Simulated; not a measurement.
**CuOF (singlet): inputs that go wrong at a displaced geometry (v2)**

3 inputs are run for CuOF (singlet) as typed; the log has to tell whether the result can be used and what must change.

Program: an electronic-structure code, Gaussian basis. Level of theory: the settings change from run to run. These are calculated values, not measurements.

8 further runs of the same task are left out: 4 that didn't finish, 4 set aside as unsound or not needed. Runs told in other sessions of the task aren't counted.

### 1 The system

The geometry is a PBE0/def2-TZVP stationary point (not a proven minimum) with its atoms shifted at random (size 0.100 Å).

3 atoms, charge 0, spin multiplicity 1.

Atoms are counted from 1 here; the program's logs count them from 0.

Bond lengths: Cu1–O2 1.657 Å, Cu1–F3 1.714 Å. Angles: O2–Cu1–F3 150.7°.

### 2 Input 1

Input file in.yaml:

```yaml
crystal:
  periodic: [false, false, false]
  atoms:
    - {symbol: Cu, position_ang: [0.043783, -0.142764, -0.064311]}
    - {symbol: O, position_ang: [-0.121091, 0.299328, -1.652673]}
    - {symbol: F, position_ang: [-0.044470, 0.225442, 1.606896]}
basis:
  gaussian: {orbitals: 6-31G}
correlation: {method: fic_mrcisd_q, electrons: all, active_space: {window: {electrons: 2, orbitals: 2}}}
scf: {lower_state_search: off}
magnetization: {spin_polarized: true, initial_magnetization: 0}
```

Run with:

```bash
> dft run in.yaml --threads 1 --pin off --events-out ev --progress --plain --max-ram 2393MiB
```

What it wrote:

```text
Error: invalid value for `correlation.active_space`: it starts from restricted Hartree–Fock orbitals; set hamiltonian.xc: hf without magnetization.spin_polarized
```

It took 0.03 s on 1 thread of Arm Neoverse V2, shared host.

**Diagnosis.** The run was refused. An active space is asked on unrestricted orbitals. Fix: drop spin_polarized: true.

### 3 Input 2

Input file in.yaml:

```yaml
crystal:
  periodic: [false, false, false]
  atoms:
    - {symbol: Cu, position_ang: [0.043783, -0.142764, -0.064311]}
    - {symbol: O, position_ang: [-0.121091, 0.299328, -1.652673]}
    - {symbol: F, position_ang: [-0.044470, 0.225442, 1.606896]}
basis:
  gaussian: {orbitals: "6-31G*"}
correlation: {active_space: {window: {electrons: 2, orbitals: 2}, states: [{multiplicity: 1, irrep: T2g, weights: [1]}]}}
```

Same command.

What it wrote:

```text
Functional definition: HF
  name "HF"
  cite "Fock, Z. Phys. 61, 126 (1930) doi:10.1007/BF01340294"
  parent pbe
  exchange = exact_x
  correlation = 0
the irreps are read with x along [0.015, 0.005, 1.000], y along [0.300, -0.954, 0.000] and z along [0.954, 0.300, -0.016] of the geometry given
1074 factors; integrals over basis functions are off by at most 1.1e-7 eV
mean field evaluation 1: about -49325.3484 eV, gradient 3.9e1 eV
mean field evaluation 2: about -49325.3798 eV, gradient 3.9e1 eV
mean field evaluation 4: about -49328.1722 eV, gradient 8.3e0 eV
mean field evaluation 8: about -49328.3702 eV, gradient 8.1e-1 eV
mean field evaluation 16: about -49328.3772 eV, gradient 3.0e-4 eV
mean field evaluation 32: about -49327.2012 eV, gradient 1.1e1 eV
mean field evaluation 64: about -49328.3772 eV, gradient 4.0e-4 eV
mean field evaluation 96: about -49328.0258 eV, gradient 4.4e0 eV
mean field evaluation 128: about -49328.3769 eV, gradient 3.1e-1 eV
mean field evaluation 160: about -49324.6476 eV, gradient 1.7e1 eV
mean field evaluation 192: about -49325.3273 eV, gradient 4.0e1 eV
mean field -49328.37719764 eV, -1812.7844260383 hartree, gradient 3.7e-6 eV, S^2 0.000000; 14 other end points of the search recorded, 0 dependent functions left out
reference -49328.37719764 eV, -1812.7844260383 hartree; 23, 23 occupied and 43, 43 virtual orbitals, 1074 factors
Error: the irrep T2g is not accepted for these orbitals, which take A', A'', or 1 to 2
```

Run time: 5.5 s. Hardware: 1 thread of Arm Neoverse V2, shared host.

**Diagnosis.** The run stopped with an error. The symmetry label isn't among those of the (sub)group in which the program labels its orbitals. To mend it, name an irrep that the log lists.

### 4 Input 3

Input file in.yaml:

```yaml
crystal:
  periodic: [false, false, false]
  atoms:
    - {symbol: Cu, position_ang: [0.082737, -0.269781, -0.121528]}
    - {symbol: O, position_ang: [-0.228826, 0.565640, -3.123056]}
    - {symbol: F, position_ang: [-0.084035, 0.426018, 3.036551]}
basis:
  gaussian: {orbitals: 6-31G, point_charges: [{charge: -0.50, position_ang: [3.597, -0.940, -0.354]}]}
magnetization: {spin_polarized: true, initial_magnetization: 0}
hamiltonian: {xc: hf, pseudopotentials: {relativity: scalar}}
output: {forces: true, orbitals: {seedname: orbitals}}
```

The command is unchanged.

What it wrote, shortened:

```text
Functional definition: HF
  name "HF"
  cite "Fock, Z. Phys. 61, 126 (1930) doi:10.1007/BF01340294"
  parent pbe
[...]
438 factors; integrals over basis functions are off by at most 3.7e-4 eV
[...]
mean field -49646.14782756 eV, -1824.4622812953 hartree, gradient 5.3e-9 eV, S^2 2.056957; 15 other end points of the search recorded, 0 dependent functions left out
[...]
reference -49646.14782756 eV, -1824.4622812953 hartree; 23, 23 occupied and 24, 24 virtual orbitals, 438 factors
Total energy: -49646.14782756 eV, -1824.4622812953 hartree
Relativity: scalar
Atom 0 at     0.082737    -0.269781    -0.121528 Å, force     0.125978    -0.027151     0.074360 eV/Å
Atom 1 at    -0.228826     0.565640    -3.123056 Å, force     0.001294     0.009986    -0.048302 eV/Å
Atom 2 at    -0.084035     0.426018     3.036551 Å, force    -0.002924    -0.006838    -0.025080 eV/Å
Dipole moment:     0.307499    -0.069216    -0.078624 e Å
```

Wall time 17 s (1 thread of Arm Neoverse V2, shared host).

**Diagnosis.** The run converged, which proves nothing about the input. The coordinates are scaled by the bohr-ångström factor. The shortest distance is 3.13 Å, against 1.66 Å in the geometry of step 1. Its energy belongs to another geometry. Cure: restore the coordinates in ångström.

### 5 How the runs ended

```
input                level                ended                                                                                            cause    time
    1  MRCISD+Q(2,2)/6-31G              refused                                                an active space is asked on unrestricted orbitals  0.03 s
    2   CASSCF(2,2)/6-31G*  stopped by an error  the symmetry label isn't among those of the (sub)group in which the program labels its orbitals   5.5 s
    3             HF/6-31G            converged                                           the coordinates are scaled by the bohr-ångström factor    17 s
```

1 refused, 1 stopped by an error, 1 converged. The input that converges on a wrong geometry or spin is the dangerous one: no error points at it, so geometry and ⟨S²⟩ have to be checked.
